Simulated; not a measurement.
# The zinc atom (singlet): density functionals in def2-QZVPP

What do functionals of several rungs give for the zinc atom (singlet)?

Computed with an electronic-structure code, Gaussian basis. Level: def2-QZVPP, all electrons in the functionals, frozen cores in the correlation of double hybrids and RPA.

Plan: SPW92, PBE, BLYP, revPBE, r2SCAN, B97M-V, PBE0, B3LYP, r2SCANh, r2SCAN0, BHLYP, CAM-B3LYP, wB97X-V, wB97M-V, HSE06, B2PLYP, PBE-QIDH.

2 further runs of the same task are left out: 2 set aside as unsound or not needed.

## 1. The atom

A free atom, in its lowest state of this spin that the program finds.

1 atom, charge 0, spin multiplicity 1.

No dispersion term is added; B97M-V, wB97X-V, wB97M-V hold VV10 nonlocal correlation. B3LYP takes the VWN-RPA correlation. HSE06 is the plane-wave form.

## 2. SPW92 (restricted)

in.yaml reads:

```yaml
crystal:
  periodic: [false, false, false]
  atoms:
    - {symbol: Zn, position_ang: [0.000000, 0.000000, 0.000000]}
basis:
  gaussian: {orbitals: "def2-QZVPP.json"}
hamiltonian: {xc: {name: SPW92}}
```

Run with:

```
$ dft run in.yaml --threads 1 --pin off --events-out ev --progress --plain --max-ram 2611MiB
```

Output:

```text
Functional definition: SPW92
  name "SPW92"
  cite "Dirac, Proc. Camb. Phil. Soc. 26, 376 (1930) doi:10.1017/S0305004100016108"
  cite "Slater, Phys. Rev. 81, 385 (1951) doi:10.1103/PhysRev.81.385"
  cite "Perdew & Wang, Phys. Rev. B 45, 13244 (1992) doi:10.1103/PhysRevB.45.13244"
  exchange = slater_x
  correlation = pw_c
560 factors; their error is unknown
mean field evaluation 1: about -48341.3724 eV, gradient 3.8e1 eV
mean field evaluation 2: about -48337.6834 eV, gradient 8.7e1 eV
mean field evaluation 4: about -48342.3017 eV, gradient 6.0e-1 eV
mean field evaluation 8: about -48342.2987 eV, gradient 7.1e-4 eV
mean field -48342.29866038 eV, -1776.5467081819 hartree, gradient 2.2e-6 eV, S^2 0.000000; 0 other end points of the search recorded, 0 dependent functions left out
reference -48342.29868871 eV, -1776.5467092230 hartree; 15, 15 occupied and 85, 85 virtual orbitals, 560 factors
Total energy: -48342.29868871 eV, -1776.5467092230 hartree
```

Run time: 0.68 s. Hardware: 1 thread of Intel Xeon, shared host.

## 3. PBE (restricted)

in.yaml, as its differences from that of step 2:

```diff
@@ -6,2 +6,3 @@
   gaussian: {orbitals: "def2-QZVPP.json"}
-hamiltonian: {xc: {name: SPW92}}
+hamiltonian: {xc: {name: PBE}}
+output: {orbitals: {seedname: orbitals}}
```

The command is unchanged.

Output:

```text
Functional definition: PBE
  name "PBE"
  cite "Perdew, Burke & Ernzerhof, Phys. Rev. Lett. 77, 3865 (1996) doi:10.1103/PhysRevLett.77.3865"
  parent pbe
  parameter kappa = 0.804
  parameter beta = 0.06672455060314922
  exchange = pbe_x(kappa = kappa, mu = beta*pi^2/3)
  correlation = pbe_c(beta = beta)
560 factors; their error is unknown
mean field evaluation 1: about -48413.0247 eV, gradient 3.4e1 eV
mean field evaluation 2: about -48410.0686 eV, gradient 7.7e1 eV
mean field evaluation 4: about -48413.7733 eV, gradient 4.1e-1 eV
mean field evaluation 8: about -48413.7702 eV, gradient 2.6e-4 eV
mean field -48413.77016375 eV, -1779.1732374858 hartree, gradient 1.5e-5 eV, S^2 0.000000; 0 other end points of the search recorded, 0 dependent functions left out
reference -48413.77019344 eV, -1779.1732385770 hartree; 15, 15 occupied and 85, 85 virtual orbitals, 560 factors
Total energy: -48413.77019344 eV, -1779.1732385770 hartree
```

Wall time 1.1 s (1 thread of Intel Xeon, shared host).

## 4. BLYP (restricted)

in.yaml reads:

```yaml
crystal:
  periodic: [false, false, false]
  atoms:
    - {symbol: Zn, position_ang: [0.000000, 0.000000, 0.000000]}
basis:
  gaussian: {orbitals: "def2-QZVPP.json"}
hamiltonian: {xc: {name: BLYP}}
```

Launched as before.

Output:

```text
Functional definition: BLYP
  name "BLYP"
  cite "Becke, Phys. Rev. A 38, 3098 (1988) doi:10.1103/PhysRevA.38.3098"
  cite "Lee, Yang & Parr, Phys. Rev. B 37, 785 (1988) doi:10.1103/PhysRevB.37.785"
  parameter beta = 0.0042
  parameter a = 0.04918
  parameter b = 0.132
  parameter c = 0.2533
  parameter d = 0.349
  exchange = b88_x(beta = beta)
  correlation = lyp_c(a = a, b = b, c = c, d = d)
560 factors; their error is unknown
mean field evaluation 1: about -48422.8105 eV, gradient 3.6e1 eV
mean field evaluation 2: about -48419.3333 eV, gradient 8.4e1 eV
mean field evaluation 4: about -48423.6821 eV, gradient 4.3e-1 eV
mean field evaluation 8: about -48423.6788 eV, gradient 2.8e-4 eV
mean field -48423.67881993 eV, -1779.5373738840 hartree, gradient 2.2e-5 eV, S^2 0.000000; 0 other end points of the search recorded, 0 dependent functions left out
reference -48423.67902655 eV, -1779.5373814771 hartree; 15, 15 occupied and 85, 85 virtual orbitals, 560 factors
Total energy: -48423.67902655 eV, -1779.5373814771 hartree
```

Wall time 1.2 s (1 thread of Intel Xeon, shared host).

## 5. revPBE (restricted)

in.yaml, as its differences from that of step 4:

```diff
@@ -6,2 +6,2 @@
   gaussian: {orbitals: "def2-QZVPP.json"}
-hamiltonian: {xc: {name: BLYP}}
+hamiltonian: {xc: {name: revPBE}}
```

The command is unchanged.

Output:

```text
Functional definition: revPBE
  name "revPBE"
  cite "Zhang & Yang, Phys. Rev. Lett. 80, 890 (1998) doi:10.1103/PhysRevLett.80.890"
  cite "Perdew, Burke & Ernzerhof, Phys. Rev. Lett. 77, 3865 (1996) doi:10.1103/PhysRevLett.77.3865"
  parameter kappa = 1.245
  parameter beta = 0.06672455060314922
  exchange = pbe_x(kappa = kappa, mu = beta*pi^2/3)
  correlation = pbe_c(beta = beta)
560 factors; their error is unknown
mean field evaluation 1: about -48417.1615 eV, gradient 3.2e1 eV
mean field evaluation 2: about -48414.4244 eV, gradient 7.4e1 eV
mean field evaluation 4: about -48417.8575 eV, gradient 4.0e-1 eV
mean field evaluation 8: about -48417.8543 eV, gradient 4.1e-4 eV
mean field -48417.85430265 eV, -1779.3233268218 hartree, gradient 1.4e-5 eV, S^2 0.000000; 0 other end points of the search recorded, 0 dependent functions left out
reference -48417.85433933 eV, -1779.3233281698 hartree; 15, 15 occupied and 85, 85 virtual orbitals, 560 factors
Total energy: -48417.85433933 eV, -1779.3233281698 hartree
```

It took 0.91 s on 1 thread of Intel Xeon, shared host.

## 6. r2SCAN (restricted)

in.yaml, as its differences from that of step 5:

```diff
@@ -6,2 +6,2 @@
   gaussian: {orbitals: "def2-QZVPP.json"}
-hamiltonian: {xc: {name: revPBE}}
+hamiltonian: {xc: {name: r2SCAN}}
```

The command is unchanged.

Output:

```text
Functional definition: r2SCAN
  name "r2SCAN"
  cite "Furness, Kaplan, Ning, Perdew & Sun, J. Phys. Chem. Lett. 11, 8208 (2020) doi:10.1021/acs.jpclett.0c02405"
  cite "Furness, Kaplan, Ning, Perdew & Sun, J. Phys. Chem. Lett. 11, 9248 (2020) doi:10.1021/acs.jpclett.0c03077"
  parent r2scan
  parameter k0 = 0.174
  parameter k1 = 0.065
  parameter a1 = 4.9479
  exchange = r2scan_x(k0 = k0, k1 = k1, a1 = a1)
  correlation = r2scan_c
560 factors; their error is unknown
mean field evaluation 1: about -48420.0088 eV, gradient 2.3e1 eV
mean field evaluation 2: about -48418.7822 eV, gradient 5.0e1 eV
mean field evaluation 4: about -48420.3643 eV, gradient 2.6e-1 eV
mean field evaluation 8: about -48420.3582 eV, gradient 5.9e-4 eV
mean field -48420.35818812 eV, -1779.4153429158 hartree, gradient 6.9e-5 eV, S^2 0.000000; 0 other end points of the search recorded, 0 dependent functions left out
reference -48420.35819888 eV, -1779.4153433114 hartree; 15, 15 occupied and 85, 85 virtual orbitals, 560 factors
Total energy: -48420.35819888 eV, -1779.4153433114 hartree
```

Wall time 1.5 s (1 thread of Intel Xeon, shared host).

## 7. B97M-V (restricted)

in.yaml, as its differences from that of step 6:

```diff
@@ -6,2 +6,2 @@
   gaussian: {orbitals: "def2-QZVPP.json"}
-hamiltonian: {xc: {name: r2SCAN}}
+hamiltonian: {xc: {name: B97M-V}}
```

Launched as before.

Output, cut to the lines that bear on the results:

```text
Functional definition: B97M-V
  name "B97M-V"
  cite "Mardirossian & Head-Gordon, J. Chem. Phys. 142, 074111 (2015) doi:10.1063/1.4907719"
  cite "Becke, J. Chem. Phys. 107, 8554 (1997) doi:10.1063/1.475007"
  cite "Vydrov & Van Voorhis, J. Chem. Phys. 133, 244103 (2010) doi:10.1063/1.3521275"
  # Of w^i u^j: cxij and so on, Table III.
[...]
  gx(w, u) = cx00 + cx01*u + cx02*u^2 + (cx10 + cx11*u)*w
  gss(w, u) = css00 + css02*u^2 + css10*w + (css32*w^3 + css42*w^4)*u^2
  gos(w, u) = cos00 + cos01*u + cos03*u^3 + cos10*w + cos32*w^3*u^2
[...]
      + integral(e_c_pw_mod_opposite_spin*gos(b97_w_opposite, b97_u_opposite)) + vv10(b, c)
560 factors; their error is unknown
[...]
mean field -48411.24791623 eV, -1779.0805465990 hartree, gradient 1.9e-6 eV, S^2 0.000000; 0 other end points of the search recorded, 0 dependent functions left out
reference -48411.24795834 eV, -1779.0805481464 hartree; 15, 15 occupied and 85, 85 virtual orbitals, 560 factors
Total energy: -48411.24795834 eV, -1779.0805481464 hartree
```

It took 2.6 s on 1 thread of Intel Xeon, shared host.

## 8. PBE0 (restricted)

in.yaml, as its differences from that of step 7:

```diff
@@ -6,2 +6,3 @@
   gaussian: {orbitals: "def2-QZVPP.json"}
-hamiltonian: {xc: {name: B97M-V}}
+hamiltonian: {xc: {name: PBE0}}
+output: {orbitals: {seedname: orbitals}}
```

Same command.

Output:

```text
Functional definition: PBE0
  name "PBE0"
  cite "Adamo & Barone, J. Chem. Phys. 110, 6158 (1999) doi:10.1063/1.478522"
  cite "Perdew, Burke & Ernzerhof, Phys. Rev. Lett. 77, 3865 (1996) doi:10.1103/PhysRevLett.77.3865"
  parent pbe
  parameter a = 0.25
  parameter kappa = 0.804
  parameter beta = 0.06672455060314922
  exchange = (1 - a)*pbe_x(kappa = kappa, mu = beta*pi^2/3) + a*exact_x
  correlation = pbe_c(beta = beta)
662 factors; their error is unknown
mean field evaluation 1: about -48413.8504 eV, gradient 1.7e1 eV
mean field evaluation 2: about -48413.4304 eV, gradient 3.1e1 eV
mean field evaluation 4: about -48414.0247 eV, gradient 1.8e-1 eV
mean field evaluation 8: about -48414.1158 eV, gradient 8.6e-4 eV
mean field -48414.11581342 eV, -1779.1859398769 hartree, gradient 5.5e-5 eV, S^2 0.000000; 0 other end points of the search recorded, 0 dependent functions left out
reference -48414.11583565 eV, -1779.1859406938 hartree; 15, 15 occupied and 85, 85 virtual orbitals, 662 factors
Total energy: -48414.11583565 eV, -1779.1859406938 hartree
```

It took 1.3 s on 1 thread of Intel Xeon, shared host.

## 9. B3LYP (restricted)

in.yaml reads:

```yaml
crystal:
  periodic: [false, false, false]
  atoms:
    - {symbol: Zn, position_ang: [0.000000, 0.000000, 0.000000]}
basis:
  gaussian: {orbitals: "def2-QZVPP.json"}
hamiltonian: {xc: {name: B3LYP}}
```

Same command.

Output:

```text
Functional definition: B3LYP
  name "B3LYP"
  cite "Stephens, Devlin, Chabalowski & Frisch, J. Phys. Chem. 98, 11623 (1994) doi:10.1021/j100096a001"
  cite "Becke, Phys. Rev. A 38, 3098 (1988) doi:10.1103/PhysRevA.38.3098"
  cite "Lee, Yang & Parr, Phys. Rev. B 37, 785 (1988) doi:10.1103/PhysRevB.37.785"
  cite "Vosko, Wilk & Nusair, Can. J. Phys. 58, 1200 (1980) doi:10.1139/p80-159"
  parameter a0 = 0.2
  parameter ax = 0.72
  parameter ac = 0.81
  exchange = (1 - a0 - ax)*slater_x + ax*b88_x + a0*exact_x
  correlation = (1 - ac)*vwn_rpa_c + ac*lyp_c
639 factors; their error is unknown
mean field evaluation 1: about -48422.2024 eV, gradient 2.1e1 eV
mean field evaluation 2: about -48421.4450 eV, gradient 4.1e1 eV
mean field evaluation 4: about -48422.4738 eV, gradient 1.6e-1 eV
mean field evaluation 8: about -48422.5455 eV, gradient 2.4e-3 eV
mean field -48422.54553545 eV, -1779.4957264476 hartree, gradient 5.2e-5 eV, S^2 0.000000; 0 other end points of the search recorded, 0 dependent functions left out
reference -48422.54569135 eV, -1779.4957321768 hartree; 15, 15 occupied and 85, 85 virtual orbitals, 639 factors
Total energy: -48422.54569135 eV, -1779.4957321768 hartree
```

It took 1.5 s on 1 thread of Intel Xeon, shared host.

## 10. r2SCANh (restricted)

in.yaml, as its differences from that of step 9:

```diff
@@ -6,2 +6,2 @@
   gaussian: {orbitals: "def2-QZVPP.json"}
-hamiltonian: {xc: {name: B3LYP}}
+hamiltonian: {xc: {name: r2SCANh}}
```

The command is unchanged.

Output, cut to the lines that bear on the results:

```text
Functional definition: r2SCANh
  name "r2SCANh"
  cite "Bursch, Neugebauer, Ehlert & Grimme, J. Chem. Phys. 156, 134105 (2022) doi:10.1063/5.0086040"
  cite "Furness, Kaplan, Ning, Perdew & Sun, J. Phys. Chem. Lett. 11, 8208 (2020) doi:10.1021/acs.jpclett.0c02405"
  cite "Furness, Kaplan, Ning, Perdew & Sun, J. Phys. Chem. Lett. 11, 9248 (2020) doi:10.1021/acs.jpclett.0c03077"
  parent r2scan
[...]
571 factors; their error is unknown
[...]
mean field -48419.92734689 eV, -1779.3995097925 hartree, gradient 8.0e-5 eV, S^2 0.000000; 0 other end points of the search recorded, 0 dependent functions left out
reference -48419.92735671 eV, -1779.3995101535 hartree; 15, 15 occupied and 85, 85 virtual orbitals, 571 factors
Total energy: -48419.92735671 eV, -1779.3995101535 hartree
```

Run time: 1.9 s. Hardware: 1 thread of Intel Xeon, shared host.

(Part 1 of 2 ends here.)
